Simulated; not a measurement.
# Li: stress in a strained cell

Li is deformed so: zz strain of +2 %. What stress and forces result, by LAPW, PAW and all-electron datasets made for the crystal?

Method: DFT PBE, scalar-relativistic.

## (1) The structure to begin with

The structure is hexagonal, space group P6_3/mmc (No. 194). Conventional cell: a = 3.111 Å, b = 3.111 Å, c = 5.093 Å, α = 90.00°, β = 90.00°, γ = 120.00°. Around Li (site symmetry -6m2) lie 12 Li at 3.11 to 3.12 Å.

Coordinates:

```cif
data_structure
_symmetry_space_group_name_H-M 'P6_3/mmc'
_symmetry_Int_Tables_number 194
_cell_length_a 3.1110
_cell_length_b 3.1110
_cell_length_c 5.0930
_cell_angle_alpha 90.000
_cell_angle_beta 90.000
_cell_angle_gamma 120.000
_cell_volume 42.69
loop_
_atom_site_label
_atom_site_type_symbol
_atom_site_symmetry_multiplicity
_atom_site_Wyckoff_symbol
_atom_site_fract_x
_atom_site_fract_y
_atom_site_fract_z
_atom_site_occupancy
Li1 Li 2 c 0.33333 0.66667 0.25000 1
```

The file gives the conventional cell by its symmetry; the runs use the cell typed in the input.

Atoms are numbered in the order of the input: Li1, Li2.

## (2) The deformed structure

Space group P6_3/mmc before, P6_3/mmc after.

## (3) Full-potential LAPW

Input file input.yaml:

```yaml
crystal:
  lattice:
    - [3.1110021516, 0.0, 0.0]
    - [-1.5555010758, 2.6942068945, 0.0]
    - [0.0, 0.0, 5.19486]
  atoms:
    - { symbol: Li, position: [0.3333333333, 0.6666666667, 0.25] }
    - { symbol: Li, position: [0.6666666667, 0.3333333333, 0.75] }
kpoints:
  mp_grid: { grid: [15, 15, 8] }
  band_path:
    path:
      - [0.0, 0.0, 0.0]
      - [0.5, 0.0, 0.0]
      - [0.3333333333, 0.3333333333, 0.0]
      - [0.0, 0.0, 0.0]
      - [0.0, 0.0, 0.5]
      - [0.5, 0.0, 0.5]
      - [0.3333333333, 0.3333333333, 0.5]
      - [0.0, 0.0, 0.5]
      - [0.5, 0.0, 0.5]
    npoints: 5
scf:
  occupations: { method: fermi_dirac, width: 0.08 }
hamiltonian:
  xc: pbe
  pseudopotentials: { kind: all_electron, lapw: { basis_error: 0.0005 } }
output:
  forces: true
  stress: true
  eigenvalues: true
```

Command:

```sh
$ dft run input.yaml --threads 1 --pin off --max-ram 3072MiB --backend cpu --events-out ev --progress --plain --runs-dir out
```

Log, cut to the lines that bear on the results:

```text
LAPW: plane waves up to 4.327 Å⁻¹, error target 5.0e-4 eV per atom; small_component_spin mean_spin; Li in spheres of 1.556 Å, 3 of its electrons in bands, Dirac shells []
[...]
Pseudopotentials: kind: all_electron
Pseudopotential: Li, LAPW, valence charge 3, Koelling and Harmon's equation, gaussian nucleus
Functional definition: PBE
[...]
Crystal: 2 atoms, lattice volume = 43.542 Å³
Basis set: ecut = 71.34956243783802 eV, 67 PW (Γ), exchange–correlation at level 2
Bands: 7, of which v1, the nominal top of the filled ones, is band 3 counted from 1 (2 counted from 0)
Symmetry: 24 space group operations
Space group: P63/mmc (ITA 194), of the structure as read, at distance tolerance 3.5e-5 Å
k-points: 135 of 1800
[...]
SCF iter   1: F=—  HF=-409.375375 eV  |F-HF|=—  |Δ(HF+E_count)|=         —  Δρ=1.66e-3  dr2=1.36e-3  ethr=2.31e-5  ⟨swp⟩=4.4  Hψ=8472  notcnv=0
[...]
SCF iter   4: F=-409.373813 eV  HF=-409.373813 eV  |F-HF|=2.44e-8  |Δ(HF+E_count)|=   6.48e-6  Δρ=6.89e-6  dr2=2.94e-8  ethr=2.73e-7  ⟨swp⟩=2.0  Hψ=3289  notcnv=0
[...]
NSCF: frozen V_eff on 41 k-points
SCF converged after 4 iterations
Free energy (F): -409.373813 eV
[...]
E sigma→0 (E₀):  -409.363029 eV
Entropy (-TS):   -0.021570 eV (-10.785 meV/atom)
Fermi energy:    0.696609 eV
[...]
--- Forces (eV/Å), atoms counted from 1 ---
  atom   1  Li     0.00000000     0.00000000     0.00000000
  atom   2  Li    -0.00000000    -0.00000000     0.00000000
[...]
--- Stress (GPa, compression-positive) ---
       -0.751201       0.000000       0.000000
        0.000000      -0.751201       0.000000
        0.000000       0.000000      -1.164363
  P = ⅓ Tr σ = -0.8889 GPa (-8.889 kbar)
--- Band table (eV; the first three rows and the last of 135) ---
  k-point 0: bands = ["-45.9421", "-45.9298", "-2.7823", "0.5972", "3.2038", "12.7918", "12.7918"]
[...]
```

Run time: 1.7 s. Hardware: 1 thread of Intel Xeon 6975P-C (Granite Rapids), shared host; peak memory 0.25 GiB.

Read from it: pressure -0.89 GPa; no gap.

## (4) PAW on the default files

Input file input.yaml:

```yaml
crystal:
  lattice:
    - [3.1110021516, 0.0, 0.0]
    - [-1.5555010758, 2.6942068945, 0.0]
    - [0.0, 0.0, 5.19486]
  atoms:
    - { symbol: Li, position: [0.3333333333, 0.6666666667, 0.25] }
    - { symbol: Li, position: [0.6666666667, 0.3333333333, 0.75] }
kpoints:
  mp_grid: { grid: [15, 15, 8] }
scf:
  occupations: { method: fermi_dirac, width: 0.08 }
hamiltonian:
  xc: pbe
  pseudopotentials: { kind: paw }
output:
  forces: true
  stress: true
  eigenvalues: true
  efg: { contact_densities: true }
  write_density: true
  write_potential: true
  elf: true
  volumetric_format: npy
```

Command:

```sh
$ dft run input.yaml --threads 1 --pin off --max-ram 3072MiB --backend cpu --events-out ev --progress --plain --runs-dir out
```

Log, cut to the lines that bear on the results:

```text
[...]
Pseudopotentials: kind: paw
Pseudopotential: Li, paw, valence charge 3, recommended cutoff 420 eV (normal)
[... 1 set-up line as earlier in the session ...]
[...]
Crystal: 2 atoms, lattice volume = 43.542 Å³
Basis set: ecut = 420 eV, 869 PW (Γ), exchange–correlation on 48×48×72 points (8 copies of the dense FFT grid, shifted against one another)
Bands: 7, of which v1, the nominal top of the filled ones, is band 3 counted from 1 (2 counted from 0)
[... 2 set-up lines as earlier in the session ...]
k-points: 135 of 1800
[...]
SCF iter   1: F=—  HF=-409.375954 eV  |F-HF|=—  |Δ(HF+E_count)|=         —  Δρ=1.61e-4  dr2=7.75e-6  ethr=1.77e-3  ⟨swp⟩=4.0  Hψ=6458  notcnv=0
[...]
Entropy (-TS):   -0.021566 eV (-10.783 meV/atom)
Fermi energy:    0.803769 eV
[...]
--- Forces (eV/Å), atoms counted from 1 ---
  atom   1  Li     0.00000000    -0.00000000     0.00000000
  atom   2  Li    -0.00000000     0.00000000     0.00000000
[...]
--- Stress (GPa, compression-positive) ---
       -0.757200      -0.000000       0.000000
       -0.000000      -0.757200       0.000000
        0.000000       0.000000      -1.170632
  P = ⅓ Tr σ = -0.8950 GPa (-8.950 kbar)
--- PAW observables at the nuclei: V_zz in 10²¹ V/m², potentials from the cell's mean, atoms counted from 1 ---
  atom   1  Li V_zz =    -0.008878   η = 0.0000   by run symmetry: allowed
            electrostatic potential = -161.030819 V   contact ρ = 94.713271 e/Å³
  atom   2  Li V_zz =    -0.008878   η = 0.0000   by run symmetry: allowed
            electrostatic potential = -161.030819 V   contact ρ = 94.713271 e/Å³
--- Band table (eV; the first three rows and the last of 135) ---
  k-point 0: bands = ["-45.8372", "-45.8248", "-2.6768", "0.7047", "3.3110", "12.8980", "12.8980"]
[...]
```

It took 1.7 s on 1 thread of Intel Xeon 6975P-C (Granite Rapids), shared host; peak memory 0.38 GiB.

Read from it: pressure -0.90 GPa; no gap.

Density in a lattice plane of the grid's cell (edges 3.11 and 5.19 Å, at 0.333 of the third edge), which holds Li.

Ten even steps from ' ' (0.05 e/Å³) to '@' (7.45 e/Å³):
```
                            
                            
                            
                --**++::    
              ..++@@%%--    
                --**++::    
                            
                            
                            
                            
                            
                            
                            
                            
                            
                            
                            
                            
                            
                            
```
Columns run along the first of these edges and rows up along the second, over one cell in 14 and 20 even steps from the bottom left corner. Atoms in the plane (fractional): Li at (0.67, 0.75).

ELF in the same plane.

Values, 12 rows by 8 columns:
```
0.50 0.63 0.61 0.39 0.08 0.04 0.04 0.15
0.20 0.56 0.50 0.07 0.09 0.69 0.54 0.02
0.10 0.52 0.43 0.04 0.50 0.99 0.99 0.10
0.20 0.56 0.50 0.07 0.09 0.69 0.54 0.02
0.50 0.63 0.61 0.39 0.08 0.04 0.04 0.15
0.61 0.62 0.62 0.60 0.53 0.47 0.48 0.56
0.50 0.40 0.42 0.53 0.60 0.63 0.62 0.59
0.20 0.08 0.11 0.29 0.53 0.61 0.61 0.49
0.10 0.03 0.04 0.19 0.48 0.60 0.58 0.41
0.20 0.08 0.11 0.29 0.53 0.61 0.60 0.49
0.50 0.40 0.42 0.53 0.60 0.63 0.62 0.59
0.61 0.62 0.62 0.60 0.53 0.46 0.48 0.56
```
Columns run along the first of these edges and rows up along the second, over one cell in 8 and 12 even steps from the bottom left corner. Atoms in the plane (fractional): Li at (0.67, 0.75).

Both are smooth fields of the valence electrons: close to the nuclei they are not physical.

Outside the cores ELF peaks at 0.69 between the atoms, 2.2 Å from Li.

## (5) Datasets made for this crystal

input.yaml, as its differences from that of step 4:

```diff
@@ -14,3 +14,3 @@
   xc: pbe
-  pseudopotentials: { kind: paw }
+  pseudopotentials: { kind: all_electron, datasets: crystal }
 output:
@@ -20,5 +20 @@
   efg: { contact_densities: true }
-  write_density: true
-  write_potential: true
-  elf: true
-  volumetric_format: npy
```

Command:

```sh
$ dft run input.yaml --threads 1 --pin off --max-ram 3072MiB --backend cpu --events-out ev --progress --plain --runs-dir out
```

Log, cut to the lines that bear on the results:

```text
[...]
[... 1 set-up line as earlier in the session ...]
Pseudopotential: Li, paw, valence charge 1, recommended cutoff 100 eV (normal), Koelling and Harmon's equation, gaussian nucleus
[... 1 set-up line as earlier in the session ...]
[...]
Crystal: 2 atoms, lattice volume = 43.542 Å³
Basis set: ecut = 100 eV, 99 PW (Γ), exchange–correlation on 24×24×36 points (8 copies of the dense FFT grid, shifted against one another)
Bands: 5, of which v1, the nominal top of the filled ones, is band 1 counted from 1 (0 counted from 0)
[... 2 set-up lines as earlier in the session ...]
k-points: 135 of 1800
[...]
SCF iter   1: F=—  HF=-409.356655 eV  |F-HF|=—  |Δ(HF+E_count)|=         —  Δρ=2.45e-3  dr2=3.18e-3  ethr=1.53e-4  ⟨swp⟩=4.6  Hψ=5199  notcnv=0
[...]
Fermi energy:    0.696615 eV
[...]
  The terms above E_closure are by the made datasets' own strengths, without shells solved beside the bands.
--- Forces (eV/Å), atoms counted from 1 ---
  atom   1  Li    -0.00000000    -0.00000000     0.00000000
  atom   2  Li    -0.00000000     0.00000000     0.00000000
[...]
--- Stress (GPa, compression-positive) ---
       -0.752737      -0.000000       0.000000
       -0.000000      -0.752737       0.000000
        0.000000       0.000000      -1.165896
  P = ⅓ Tr σ = -0.8905 GPa (-8.905 kbar)
--- PAW observables at the nuclei: V_zz in 10²¹ V/m², potentials from the cell's mean, atoms counted from 1 ---
  atom   1  Li V_zz =    -0.007833   η = 0.0000   by run symmetry: allowed
            electrostatic potential = -161.034501 V   contact ρ = 94.718146 e/Å³
  atom   2  Li V_zz =    -0.007833   η = 0.0000   by run symmetry: allowed
            electrostatic potential = -161.034501 V   contact ρ = 94.718146 e/Å³
--- Band table (eV; the first three rows and the last of 135) ---
  k-point 0: bands = ["-2.7823", "0.5973", "3.2039"]
[...]
```

Run time: 1.4 s. Hardware: 1 thread of Intel Xeon 6975P-C (Granite Rapids), shared host; peak memory 0.3 GiB.

Result: pressure -0.89 GPa; no gap.

## (6) Side by side

Stress (GPa, compression positive):

```csv
method,xx,yy,zz,yz,xz,xy
LAPW,-0.75,-0.75,-1.16,0.00,0.00,0.00
PAW,-0.76,-0.76,-1.17,0.00,0.00,0.00
crystal datasets,-0.75,-0.75,-1.17,0.00,0.00,0.00
```

```
          method  pressure (GPa)  Vzz Li1 (10²¹ V/m²)  SCF cycles, all passes
            LAPW           -0.89                    –                       4
             PAW           -0.90                -0.01                       6
crystal datasets           -0.89                -0.01                       5
```

## (7) Outcome

| quantity | value |
| --- | --- |
| pressure | LAPW -0.89, PAW -0.90, crystal datasets -0.89 GPa |
| largest shear or deviatoric stress (LAPW) | 0.28 GPa |

**Reading.** The largest part of the stress beyond the pressure is 0.28 GPa in size, in the zz component; the atoms are carried along and not relaxed. No run of the undeformed cell stands beside it, so the pressure holds what the given cell had before the change. PAW: stress within 0.01 GPa of LAPW. Crystal datasets: stress within 0.01 GPa of LAPW.
